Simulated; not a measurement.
# Y3RhAu: from a guess to a relaxed structure, part 2 of 2

Where does this trial cell of Y3RhAu go when cell and atoms are let free?

DFT PBE, scalar-relativistic, plane waves, PAW.

**4. Final relaxation**

The end of the coarse run is made exact in the group found at a tolerance of 0.06 Å and reduced to its primitive cell.

input.yaml

```yaml
crystal:
  lattice:
    - [5.3899790141, 0.0, 0.0]
    - [0.0, 5.3899790141, 0.0]
    - [0.0, 0.0, 5.3899790141]
  atoms:
    - { symbol: "Y", position: [0.0, 0.5, 0.5] }
    - { symbol: "Y", position: [0.5, 0.0, 0.5] }
    - { symbol: "Y", position: [0.5, 0.5, 0.0] }
    - { symbol: Rh, position: [0.0, 0.0, 0.0] }
    - { symbol: Au, position: [0.5, 0.5, 0.5] }
basis:
  ecutwfc: 420
kpoints:
  mp_grid: { grid: [8, 8, 8] }
hamiltonian:
  xc: pbe
scf:
  occupations: { method: gaussian, width: 0.1 }
output:
  forces: true
  stress: true
  eigenvalues: true
relax:
  adjacent_minimum: "off"
  f_tol: 0.01
  max_steps: 80
  cell: { stress_tol: 0.05 }
```

On the command line:

```sh
$ dft run input.yaml --threads 1 --pin off --max-ram 2048MiB --backend cpu --events-out ev --progress --plain --runs-dir out
```

What it wrote, shortened:

```text
Warning: RAYON_NUM_THREADS=1 ignored (pool sized by the plan → 1); use --threads N
[...]
Pseudopotentials: kind: paw
Pseudopotential: Y, paw, valence charge 11, recommended cutoff 420 eV (normal), Y.paw
Pseudopotential: Rh, paw, valence charge 17, recommended cutoff 420 eV (normal), Rh.paw
Pseudopotential: Au, paw, valence charge 19, recommended cutoff 420 eV (normal), Au.paw
Functional definition: PBE
[...]
Crystal: 5 atoms, lattice volume = 156.589 Å³
Basis set: ecut = 420 eV, 3071 PW (Γ), exchange–correlation on 80×80×80 points (8 copies of the dense FFT grid, shifted against one another)
Bands: 42, of which v1, the nominal top of the filled ones, is band 35 counted from 1 (34 counted from 0)
Symmetry: 48 space group operations
Space group: Pm-3m (ITA 221), of the structure as read, at distance tolerance 5.4e-5 Å
k-points: 35 of 512
[...]
--- Stress (GPa, compression-positive) ---
       -0.000836      -0.000000      -0.000000
       -0.000000      -0.000836      -0.000000
       -0.000000      -0.000000      -0.000836
  P = ⅓ Tr σ = -0.0008 GPa (-0.008 kbar)
--- Band table (eV; the first three rows and the last of 35) ---
[...]
--- Relaxed structure (3 steps of the walk, 3 accepted, 1 SCFs on fresh bases) ---
  F+E_penalty+E_count = -31097.14721958 eV   max|allowed force component| = 2.062e-29 eV/Å   (the final SCF, on the basis selected at the relaxed cell)
  cell:  # Å, volume = 157.2257 Å³
    - [5.397274795310098, 1.0632738234637862e-33, -3.209883240645393e-35]
    - [5.496925049605236e-34, 5.397274795310098, 0.0]
    - [-3.209883240645393e-35, 0.0, 5.397274795310098]
  atoms:
    - { symbol: Y, position: [-1.7121429030582322e-36, 0.5, 0.5] }
    - { symbol: Y, position: [0.5, 2.7915373418668447e-37, 0.5] }
    - { symbol: Y, position: [0.5, 0.5, -9.305124476625985e-39] }
    - { symbol: Rh, position: [6.197212899192098e-36, -1.0003008808715222e-36, 1.3027174263349098e-37] }
    - { symbol: Au, position: [0.5, 0.5, 0.5] }
```

Wall time 42 s (1 thread of Intel Xeon Platinum 8375C at 2.90GHz (Ice Lake), shared host); peak memory 0.59 GiB.

The steps of the relaxation:

```csv
step,E - E(step 1) (eV/cell),largest force component (eV/Å),pressure (GPa),volume (Å³)
1,0.0000,0.0000,0.22,156.59
2,-0.0003,0.0000,-0.08,157.45
3,-0.0004,0.0000,0.00,157.23
4,-0.0004,0.0000,0.00,157.23
```

Step 1 is the start. Step 4 repeats the geometry before it on a plane-wave basis chosen anew for that cell, so its energy need not be comparable with the rows above.

|  | before | after | change |
| --- | --- | --- | --- |
| a (Å) | 5.390 | 5.397 | +0.1 % |
| b (Å) | 5.390 | 5.397 | +0.1 % |
| c (Å) | 5.390 | 5.397 | +0.1 % |
| volume (Å³/atom) | 31.32 | 31.45 | +0.4 % |
| shortest distance (Å) | 2.695 | 2.699 | +0.1 % |
| space group (0.01 Å) | Pm-3m | Pm-3m | same |

The run keeps the 48 symmetry operations of the start, so it could not have lowered the symmetry.

**5. Changing settings: mp_grid.grid [4, 4, 4], mixing.algorithm anderson, mixing.beta 0.7, mixing.ndim 8**

Changes to input.yaml since step 4:

```diff
@@ -14,3 +14,3 @@
 kpoints:
-  mp_grid: { grid: [8, 8, 8] }
+  mp_grid: { grid: [4, 4, 4] }
 hamiltonian:
@@ -19,6 +19,7 @@
   occupations: { method: gaussian, width: 0.1 }
+  mixing: { algorithm: anderson, beta: 0.7, ndim: 8 }
 output:
   forces: true
+  eigenvalues: true
   stress: true
-  eigenvalues: true
 relax:
```

On the command line:

```sh
$ dft run input.yaml --threads 1 --pin off --max-ram 2048MiB --backend cpu --events-out ev --progress --plain --runs-dir out
```

What it wrote, shortened:

```text
Warning: RAYON_NUM_THREADS=1 ignored (pool sized by the plan → 1); use --threads N
[...]
[... 5 set-up lines as earlier in the session ...]
[...]
Crystal: 5 atoms, lattice volume = 156.589 Å³
Basis set: ecut = 420 eV, 3071 PW (Γ), exchange–correlation on 80×80×80 points (8 copies of the dense FFT grid, shifted against one another)
Bands: 42, of which v1, the nominal top of the filled ones, is band 35 counted from 1 (34 counted from 0)
[... 2 set-up lines as earlier in the session ...]
k-points: 10 of 64
[...]
--- Stress (GPa, compression-positive) ---
       -0.001522      -0.000000       0.000000
       -0.000000      -0.001522      -0.000000
        0.000000      -0.000000      -0.001522
  P = ⅓ Tr σ = -0.0015 GPa (-0.015 kbar)
--- Band table (eV; the first three rows and the last of 10) ---
[...]
--- Relaxed structure (3 steps of the walk, 3 accepted, 1 SCFs on fresh bases) ---
  F+E_penalty+E_count = -31097.18219155 eV   max|allowed force component| = 2.322e-29 eV/Å   (the final SCF, on the basis selected at the relaxed cell)
  cell:  # Å, volume = 157.2825 Å³
    - [5.397924301957385, -6.058654616718179e-34, -1.1234591342258874e-34]
    - [-6.058654616718179e-34, 5.397924301957385, 0.0]
    - [1.6049416203226965e-35, 0.0, 5.397924301957385]
  atoms:
    - { symbol: Y, position: [-2.1587888778337526e-36, 0.5, 0.5] }
    - { symbol: Y, position: [0.5, -2.233229873638575e-37, 0.5] }
    - { symbol: Y, position: [0.5, 0.5, -1.488819915729293e-37] }
    - { symbol: Rh, position: [5.2853107008669335e-36, 1.954076139394038e-37, 2.6984860972898358e-37] }
    - { symbol: Au, position: [0.5, 0.5, 0.5] }
```

Wall time 15 s (1 thread of Intel Xeon Platinum 8375C at 2.90GHz (Ice Lake), shared host); peak memory 0.49 GiB.

| run | ending | energy change | pressure (GPa) | gap (eV) | force (eV/Å) | cycles | time |
| --- | --- | --- | --- | --- | --- | --- | --- |
| step 4 | converged | 0 | 0.0 | 0.00 | 0.00 | - | 42 s |
| variant | converged | -7.0 meV/atom | 0.0 | 0.00 | 0.00 | - | 15 s |

Changing the k-point mesh and mixing moves the energy by -7.0 meV/atom, and the final volume goes from 157.23 to 157.28 Å³. The energy is not variational in the mesh, so the sign tells nothing. Of the settings changed, the mesh is the one that moves energies this far. Cost: 15 s against 42 s. These settings are too coarse to quote as the system's properties.

**6. Outcome**

The summary covers parts 1 to 2. Changes of volume or cell count from the first structure of part 1.

```
                              quantity                                                                      value
symmetry at the end (tolerance 0.05 Å)                                                space group Pm-3m (No. 221)
                     conventional cell  a = 5.397 Å, b = 5.397 Å, c = 5.397 Å, α = 90.00°, β = 90.00°, γ = 90.00°
                                volume                                                              31.45 Å³/atom
              energy over the elements                                                              +0.22 eV/atom
                       gap on the mesh                                                               none (metal)
```

**Reading.** The space group Pm-3m (No. 221) is kept, and the volume per atom grows by 17.6 % from the first guess. With a positive formation energy it can't be a ground state. No finished test with a distortion of lower symmetry is shown, so the end may be a saddle point. The runs treat Au without spin-orbit coupling.
